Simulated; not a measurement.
# KCl: response to strain

Aim: deform KCl (equal xx and yy strain of +1 %) and compute stress, forces and field gradients with LAPW, PAW and all-electron datasets made for the crystal.

Computed with an electronic-structure code (DFT PBEsol, scalar-relativistic, unless a step's input says otherwise).

### 1 The starting structure

The structure is cubic, space group Fm-3m (No. 225). Conventional cell: a = 6.312 Å, b = 6.312 Å, c = 6.312 Å, α = 90.00°, β = 90.00°, γ = 90.00°. Around K (site symmetry m-3m) lie 6 Cl at 3.16 Å. Cl (site symmetry m-3m) is surrounded by 6 K at 3.16 Å.

As a file:

```cif
data_structure
_symmetry_space_group_name_H-M 'Fm-3m'
_symmetry_Int_Tables_number 225
_cell_length_a 6.3122
_cell_length_b 6.3122
_cell_length_c 6.3122
_cell_angle_alpha 90.000
_cell_angle_beta 90.000
_cell_angle_gamma 90.000
_cell_volume 251.50
loop_
_atom_site_label
_atom_site_type_symbol
_atom_site_symmetry_multiplicity
_atom_site_Wyckoff_symbol
_atom_site_fract_x
_atom_site_fract_y
_atom_site_fract_z
_atom_site_occupancy
K1 K 4 a 0.00000 0.00000 0.00000 1
Cl1 Cl 4 b 0.50000 0.00000 0.00000 1
```

The file gives the conventional cell by its symmetry; the runs use the cell typed in the input.

Atoms are numbered in the order of the input: K1, Cl2.

### 2 The deformed structure

Space group Fm-3m before, I4/mmm after.

### 3 All-electron LAPW

The input, input.yaml:

```yaml
crystal:
  lattice:
    - [0.0, 3.187661, 3.1561]
    - [3.187661, 0.0, 3.1561]
    - [3.187661, 3.187661, 0.0]
  atoms:
    - { symbol: K, position: [0.0, 0.0, 0.0] }
    - { symbol: Cl, position: [0.5, 0.5, 0.5] }
kpoints:
  mp_grid: { grid: [7, 7, 7] }
  band_path:
    path:
      - [0.0, 0.0, 0.0]
      - [0.0, 0.5, 0.5]
      - [0.25, 0.75, 0.5]
      - [0.0, 0.5, 0.0]
      - [0.0, 0.0, 0.0]
      - [0.5, 0.5, 0.0]
      - [0.3775125, 0.6224875, 0.0]
      - [-0.3775125, 0.3775125, 0.0]
      - [0.0, 0.0, 0.0]
    npoints: 5
scf:
  occupations: { method: fermi_dirac, width: 0.03 }
hamiltonian:
  xc: pbesol
  pseudopotentials: { kind: all_electron, lapw: { basis_error: 0.0005 } }
output:
  forces: true
  stress: true
  eigenvalues: true
```

Command:

```bash
$ dft run input.yaml --threads 1 --pin off --max-ram 3072MiB --backend cpu --events-out ev --progress --plain --runs-dir out
```

Standard output:

```text
LAPW: plane waves up to 6.278 Å⁻¹, error target 5.0e-4 eV per atom; small_component_spin mean_spin; Cl in spheres of 1.552 Å, 15 of its electrons in bands, Dirac shells []; K in spheres of 1.604 Å, 9 of its electrons in bands, Dirac shells []
Engine: dft
Pseudopotentials: kind: all_electron
Pseudopotential: K, LAPW, valence charge 9, Koelling and Harmon's equation, gaussian nucleus
Pseudopotential: Cl, LAPW, valence charge 15, Koelling and Harmon's equation, gaussian nucleus
Functional definition: PBEsol
  exchange = pbesol_x
  correlation = pbesol_c
Crystal: 2 atoms, lattice volume = 64.139 Å³
Basis set: ecut = 150.1677458431191 eV, 275 PW (Γ), FFT grids on a1, a2, −a2+a3, exchange–correlation at level 2
Bands: 16, of which v1, the nominal top of the filled ones, is band 12 counted from 1 (11 counted from 0)
Symmetry: 16 space group operations
Space group: I4/mmm (ITA 139), of the structure as read, at distance tolerance 4.0e-5 Å
k-points: 40 of 343
Non-local potential: K, projectors of the file, none
Non-local potential: Cl, projectors of the file, none
Initial density: superposition of atomic densities (chi_scale 0.1, normalization cell, long waves kept (reshape's long-wave potential 0.00 eV rms))
Initial wavefunctions: plane waves of lowest kinetic energy (no species holds an atomic orbital)
Functional: x = pbesol(κ = 0.804, μ = 0.12345679012345678), c = pbesol(β = 0.046)
iter 1 solved again at ethr=1.92e-3 eV; its pass at ethr=1.00e-1 eV (dr2=4.61e-1 eV) is discarded
SCF iter   1: F=—  HF=-28906.382997 eV  |F-HF|=—  |Δ(HF+E_count)|=         —  Δρ=1.73e-2  dr2=4.60e-1  ethr=1.92e-3  ⟨swp⟩=2.1  Hψ=4283  notcnv=0
preconditioner: auto → none  [insulator: Δε(μ)=5.639 eV  Ē_g=15.224 eV  σ=0.030 eV  W_gap=1.00  n_scr=14 (ndim 8)  ℏωp=17.3 eV  f_vac=0.000  D(μ)=0.00/eV (n_scr^D=0)  ε∞_Penn≈2.3]
iter 2 solved again at ethr=7.09e-5 eV; its pass at ethr=1.92e-3 eV (dr2=1.70e-2 eV) is discarded
SCF iter   2: F=—  HF=-28906.117172 eV  |F-HF|=—  |Δ(HF+E_count)|=   2.66e-1  Δρ=3.55e-3  dr2=1.70e-2  ethr=7.09e-5  ⟨swp⟩=2.0  Hψ=3568  notcnv=0
SCF iter   3: F=—  HF=-28906.116735 eV  |F-HF|=—  |Δ(HF+E_count)|=         —  Δρ=2.65e-3  dr2=1.07e-2  ethr=7.08e-5  ⟨swp⟩=2.8  Hψ=2160  notcnv=0
the basis was enlarged: its passes take 65.7 KiB over the memory plan, 1 of 1 planned eigensolver slots
SCF iter   4: F=—  HF=-28906.122431 eV  |F-HF|=—  |Δ(HF+E_count)|=   5.70e-3  Δρ=8.73e-4  dr2=1.15e-3  ethr=4.44e-5  ⟨swp⟩=2.8  Hψ=2167  notcnv=0
SCF iter   5: F=—  HF=-28906.123398 eV  |F-HF|=—  |Δ(HF+E_count)|=   9.67e-4  Δρ=1.66e-4  dr2=4.05e-5  ethr=4.78e-6  ⟨swp⟩=3.0  Hψ=2164  notcnv=0
SCF iter   6: F=—  HF=-28906.123448 eV  |F-HF|=—  |Δ(HF+E_count)|=   4.93e-5  Δρ=1.05e-5  dr2=1.67e-7  ethr=1.69e-7  ⟨swp⟩=3.0  Hψ=2042  notcnv=0
SCF iter   7: F=-28906.123448 eV  HF=-28906.123448 eV  |F-HF|=4.57e-9  |Δ(HF+E_count)|=   1.74e-7  Δρ=1.01e-6  dr2=1.24e-9  ethr=6.95e-10  ⟨swp⟩=3.0  Hψ=2103  notcnv=0
SCF 1 converged in 7 iterations: F = -28906.123448 eV  dr2 = 1.24e-9
NSCF: frozen V_eff on 41 k-points
SCF converged after 7 iterations
Free energy (F): -28906.123448 eV
Harris-Foulkes:  -28906.123448 eV  (|F-HF|=4.57e-9)
Internal energy: -28906.123448 eV  (E = F + TS)
E sigma→0 (E₀):  -28906.123448 eV
Fermi energy:    3.525142 eV
--- Per-component energies (eV) ---
  E_band       = -1696.714066
  E_kinetic    = 29077.571758
  E_xc         = -1636.908712
  E_electrostatic = -56346.786494  (all electrons and nuclei)
  E_smearing   = -0.000000  (= −TS)
  E_closure    = 0.000000  (closes the sum)
  E_atoms      = -28899.147947  (free atoms, spherical and without spin; not in F)
  Σ components = -28906.123448   (vs F -28906.123448, Δ=0.00e0)
  Basis errors (estimates in eV, not in F): energy 2.3e-4 per atom: plane waves 2.1e-4 (1.1e-4 summed), levels above the bands 1.1e-97, relativity 2.0e-8, radial functions 2.0e-5, core shells 4.3e-7; eigenvalues (radial functions only) 3.8e-6; not estimated: angular momenta, meshes, grids; target (lapw.basis_error) 5.0e-4; muffin-tin radii Cl 1.552 Å, K 1.604 Å
--- Forces (eV/Å), atoms counted from 1 ---
  atom   1  K     -0.00000000    -0.00000000    -0.00000000
  atom   2  Cl    -0.00000000     0.00000000    -0.00000000
  max |Σ_I F_I| component: 8.38e-30 eV/Å
--- Stress (GPa, compression-positive) ---
       -0.938924       0.000000      -0.000000
        0.000000      -0.938924      -0.000000
       -0.000000      -0.000000      -0.664642
  P = ⅓ Tr σ = -0.8475 GPa (-8.475 kbar)
--- Band table (eV; the first three rows and the last of 40) ---
  k-point 0: bands = ["-241.6382", "-180.8465", "-180.8465", "-180.8460", "-26.0866", "-11.0314", "-9.6132", "-9.6132", "-9.6131", "1.0243", "1.0243", "1.0295", "5.9622", "9.2699", "9.2699", "9.3338"]
  k-point 1: bands = ["-241.6382", "-180.8465", "-180.8465", "-180.8460", "-26.0848", "-11.0674", "-9.6152", "-9.6146", "-9.5679", "0.7886", "0.9628", "0.9654", "6.4349", "9.1327", "9.5191", "9.5595"]
  k-point 2: bands = ["-241.6382", "-180.8465", "-180.8465", "-180.8460", "-26.0808", "-11.1414", "-9.6196", "-9.6178", "-9.4724", "0.3405", "0.8304", "0.8314", "7.4740", "9.0512", "10.2134", "10.2453"]
  k-point 39: bands = ["-241.6382", "-180.8465", "-180.8465", "-180.8460", "-26.0741", "-10.9698", "-9.7377", "-9.6609", "-9.6286", "0.4137", "0.6752", "0.7742", "7.6969", "9.4564", "10.3916", "11.2440"]
```

Wall time 4 s (1 thread of Intel Xeon 6975P-C (Granite Rapids), shared host); peak memory 0.31 GiB.

In short: pressure -0.85 GPa; gap 4.93 eV, direct at Γ.

### 4 Frozen-core PAW

The input, input.yaml:

```yaml
crystal:
  lattice:
    - [0.0, 3.187661, 3.1561]
    - [3.187661, 0.0, 3.1561]
    - [3.187661, 3.187661, 0.0]
  atoms:
    - { symbol: K, position: [0.0, 0.0, 0.0] }
    - { symbol: Cl, position: [0.5, 0.5, 0.5] }
kpoints:
  mp_grid: { grid: [7, 7, 7] }
scf:
  occupations: { method: fermi_dirac, width: 0.03 }
hamiltonian:
  xc: pbesol
  pseudopotentials: { kind: paw }
output:
  forces: true
  stress: true
  eigenvalues: true
  efg: { contact_densities: true }
```

Command:

```bash
$ dft run input.yaml --threads 1 --pin off --max-ram 3072MiB --backend cpu --events-out ev --progress --plain --runs-dir out
```

Standard output (excerpt; [...] marks lines left out):

```text
[...]
Pseudopotentials: kind: paw
Pseudopotential: K, paw, valence charge 9, recommended cutoff 420 eV (normal)
Pseudopotential: Cl, paw, valence charge 7, recommended cutoff 420 eV (normal)
[... 1 set-up line as earlier in the session ...]
[...]
Crystal: 2 atoms, lattice volume = 64.139 Å³
Basis set: ecut = 420 eV, 1243 PW (Γ), exchange–correlation on 60×60×64 points (8 copies of the dense FFT grid, shifted against one another)
Bands: 12, of which v1, the nominal top of the filled ones, is band 8 counted from 1 (7 counted from 0)
[... 2 set-up lines as earlier in the session ...]
k-points: 40 of 343
[...]
SCF iter   1: F=—  HF=-2580.734734 eV  |F-HF|=—  |Δ(HF+E_count)|=         —  Δρ=3.01e-3  dr2=7.75e-3  ethr=1.77e-3  ⟨swp⟩=5.9  Hψ=3028  notcnv=0
[...]
Fermi energy:    3.097515 eV
[...]
--- Forces (eV/Å), atoms counted from 1 ---
  atom   1  K      0.00000000     0.00000000    -0.00000000
  atom   2  Cl     0.00000000    -0.00000000    -0.00000000
[...]
--- Stress (GPa, compression-positive) ---
       -0.937807       0.000000      -0.000000
        0.000000      -0.937807      -0.000000
       -0.000000      -0.000000      -0.663509
  P = ⅓ Tr σ = -0.8464 GPa (-8.464 kbar)
--- PAW observables at the nuclei: V_zz in 10²¹ V/m², potentials from the cell's mean, atoms counted from 1 ---
  atom   1  K  V_zz =    -0.172209   η = 0.0000   by run symmetry: allowed
            electrostatic potential = -2062.082048 V   contact ρ = 34665.338864 e/Å³
  atom   2  Cl V_zz =    -0.080537   η = 0.0000   by run symmetry: allowed
            electrostatic potential = -1772.475499 V   contact ρ = 24015.987464 e/Å³
--- Band table (eV; the first three rows and the last of 40) ---
  k-point 0: bands = ["-26.5139", "-11.4602", "-10.0419", "-10.0419", "-10.0418", "0.5968", "0.5968", "0.6019", "5.5345", "8.8428", "8.8428", "8.9066"]
[...]
```

It took 1.5 s on 1 thread of Intel Xeon 6975P-C (Granite Rapids), shared host; peak memory 0.4 GiB.

Read from it: pressure -0.85 GPa; gap on the k mesh 4.93 eV (an odd mesh misses the zone boundary); Vzz K1 -0.17 (η = 0.00), Cl2 -0.08 (η = 0.00) (10²¹ V/m²).

### 5 Datasets made for this crystal

Changes to input.yaml since step 4:

```diff
@@ -14,3 +14,3 @@
   xc: pbesol
-  pseudopotentials: { kind: paw }
+  pseudopotentials: { kind: all_electron, datasets: crystal }
 output:
```

Command:

```bash
$ dft run input.yaml --threads 1 --pin off --max-ram 3072MiB --backend cpu --events-out ev --progress --plain --runs-dir out
```

Standard output (excerpt; [...] marks lines left out):

```text
[...]
[... 1 set-up line as earlier in the session ...]
Pseudopotential: K, paw, valence charge 9, recommended cutoff 220 eV (normal), Koelling and Harmon's equation, gaussian nucleus
Pseudopotential: Cl, paw, valence charge 7, recommended cutoff 220 eV (normal), Koelling and Harmon's equation, gaussian nucleus
[... 1 set-up line as earlier in the session ...]
[...]
Crystal: 2 atoms, lattice volume = 64.139 Å³
Basis set: ecut = 220 eV, 499 PW (Γ), exchange–correlation on 48×48×48 points (8 copies of the dense FFT grid, shifted against one another)
Bands: 12, of which v1, the nominal top of the filled ones, is band 8 counted from 1 (7 counted from 0)
[... 2 set-up lines as earlier in the session ...]
k-points: 40 of 343
[...]
--- Forces (eV/Å), atoms counted from 1 ---
  atom   1  K      0.00000000     0.00000000    -0.00000000
  atom   2  Cl    -0.00000000    -0.00000000    -0.00000000
[...]
--- Stress (GPa, compression-positive) ---
       -0.939049       0.000000      -0.000000
        0.000000      -0.939049      -0.000000
       -0.000000      -0.000000      -0.664956
  P = ⅓ Tr σ = -0.8477 GPa (-8.477 kbar)
--- PAW observables at the nuclei: V_zz in 10²¹ V/m², potentials from the cell's mean, atoms counted from 1 ---
  atom   1  K  V_zz =    -0.170830   η = 0.0000   by run symmetry: allowed
            electrostatic potential = -2060.657772 V   contact ρ = 34705.401552 e/Å³
  atom   2  Cl V_zz =    -0.079835   η = 0.0000   by run symmetry: allowed
            electrostatic potential = -1771.034582 V   contact ρ = 24040.620146 e/Å³
--- Band table (eV; the first three rows and the last of 40) ---
  k-point 0: bands = ["-26.0865", "-11.0317", "-9.6131", "-9.6131", "-9.6130", "1.0241", "1.0241", "1.0292", "5.9620", "9.2700"]
[...]
```

Run time: 2.5 s. Hardware: 1 thread of Intel Xeon 6975P-C (Granite Rapids), shared host; peak memory 0.41 GiB.

Read from it: pressure -0.85 GPa; gap on the k mesh 4.93 eV (an odd mesh misses the zone boundary); Vzz K1 -0.17 (η = 0.00), Cl2 -0.08 (η = 0.00) (10²¹ V/m²).

### 6 Stress and forces compared

Stress (GPa, compression positive):

| method | xx | yy | zz | yz | xz | xy |
| --- | --- | --- | --- | --- | --- | --- |
| LAPW | -0.94 | -0.94 | -0.66 | 0.00 | 0.00 | 0.00 |
| PAW | -0.94 | -0.94 | -0.66 | 0.00 | 0.00 | 0.00 |
| crystal datasets | -0.94 | -0.94 | -0.66 | 0.00 | 0.00 | 0.00 |

```
          method  pressure (GPa)  gap on the k mesh (eV)  Vzz K1 (10²¹ V/m²)  Vzz Cl2 (10²¹ V/m²)  SCF cycles, all passes
            LAPW           -0.85                    4.93                   –                    –                       7
             PAW           -0.85                    4.93               -0.17                -0.08                       6
crystal datasets           -0.85                    4.93               -0.17                -0.08                       7
```

### 7 Results

| quantity | value |
| --- | --- |
| pressure | LAPW -0.85, PAW -0.85, crystal datasets -0.85 GPa |
| largest shear or deviatoric stress (LAPW) | 0.18 GPa |

**Reading.** The largest part of the stress beyond the pressure is 0.18 GPa in size, in the zz component; the atoms are carried along and not relaxed. No run of the undeformed cell stands beside it, so the pressure holds what the given cell had before the change. PAW: stress within 0.01 GPa of LAPW. Crystal datasets: stress within 0.01 GPa of LAPW.
